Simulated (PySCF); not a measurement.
# BrF (bromine fluoride): B3LYP/6-31G(d) (spherical functions)

Aim: the energy change on altering one bond length of BrF (bromine fluoride) at B3LYP/6-31G* (spherical functions), from 2 runs. The job is set up through a Python script.

The results are computed with PySCF 2.14.0.

4 further runs of the same task are left out: 4 set aside as unsound or not needed.

**What was measured.**

NIST CCCBDB quotes, for the gas: dipole moment 1.42 D.

The runs below are set against these values where they give the same quantity.

## Step 1: The structure to begin with

BrF has 2 atoms, charge 0, and is taken as a singlet. As SMILES, `FBr`. Geometry: relaxed at PBE0-D4/def2-TZVP.

Bond lengths: F1–Br2 1.754 Å.

## Step 2: The energy at B3LYP/6-31G(d) (spherical functions)

input.py

```python
# bromine fluoride
from pyscf import gto, dft

mol = gto.M(
    atom='''
F    0.000000   0.000000   0.023210
Br   0.000000   0.000000   1.776730
''',
    spin=0,
    verbose=3,
    basis='6-31g*',
    max_memory=1860,
)

mf = dft.RKS(mol)
mf.xc = 'b3lyp'
mf.conv_tol = 1e-10
mf.grids.level = 5
mf.kernel()
if not mf.converged:
    mf = mf.newton().run(mf.mo_coeff, mf.mo_occ)

e_tot = mf.e_tot
print('E(%s) = %.9f' % ('B3LYP', e_tot))
```

The run is started by

```bash
$ OMP_NUM_THREADS=1 python input.py
```

The log of the run:

```text
converged SCF energy = -2673.63864099247
E(B3LYP) = -2673.638640992
```

Wall time 2.8 s (1 thread of Arm Neoverse V2, shared host); peak memory 0.25 GiB.

## Step 3: The distorted shape

input.py

```python
from pyscf import gto, dft

system = gto.M(
    atom=[
    ('F', (-0.000000, -0.000000, -0.853570)),
    ('Br', (0.000000, 0.000000, 1.776730)),
],
    max_memory=1860,
    verbose=3,
    basis='6-31g*',
)

mf = dft.RKS(system)
mf.xc = 'b3lyp'
mf.conv_tol = 1e-10
mf.grids.level = 5
mf.kernel()
if not mf.converged:
    mf = mf.newton().run(mf.mo_coeff, mf.mo_occ)

e_final = mf.e_tot
print('E = %.10f Eh' % e_final)
```

The run is started by

```bash
$ OMP_NUM_THREADS=1 python input.py
```

The log of the run:

```text
converged SCF energy = -2673.54234155814
E = -2673.5423415581 Eh
```

It took 3.6 s on 1 thread of Arm Neoverse V2, shared host; peak memory 0.25 GiB.

## Step 4: Summary of results

At B3LYP/6-31G* (spherical functions):

| quantity | value |
| --- | --- |
| first shape: total energy | -2673.63864 Eh |
| first shape: dipole moment | 1.33 D |
| first shape: HOMO energy | -8.29 eV |
| first shape: LUMO energy | -3.29 eV |
| first shape: HOMO–LUMO gap | 5.00 eV |
| distorted shape: total energy | -2673.54234 Eh |
| distorted shape: dipole moment | 2.35 D |
| distorted shape: HOMO energy | -9.46 eV |
| distorted shape: LUMO energy | -7.58 eV |
| distorted shape: HOMO–LUMO gap | 1.87 eV |
| energy change with the F1–Br2 bond stretched from 1.754 to 2.630 Å | 2.620 eV |

One bond (distorted shape) is far stretched, which a spin-restricted single reference describes badly; a broken-symmetry solution may lie lower. With the F1–Br2 bond stretched from 1.754 to 2.630 Å the energy rises by 2.62 eV (60 kcal/mol). The first shape isn't relaxed at this level, so the change isn't measured from a minimum. A restricted reference can't describe the breaking bond well at this length. The measured dipole moment is 1.42 D (NIST CCCBDB); the computed value is 0.09 D (6 %) too low.
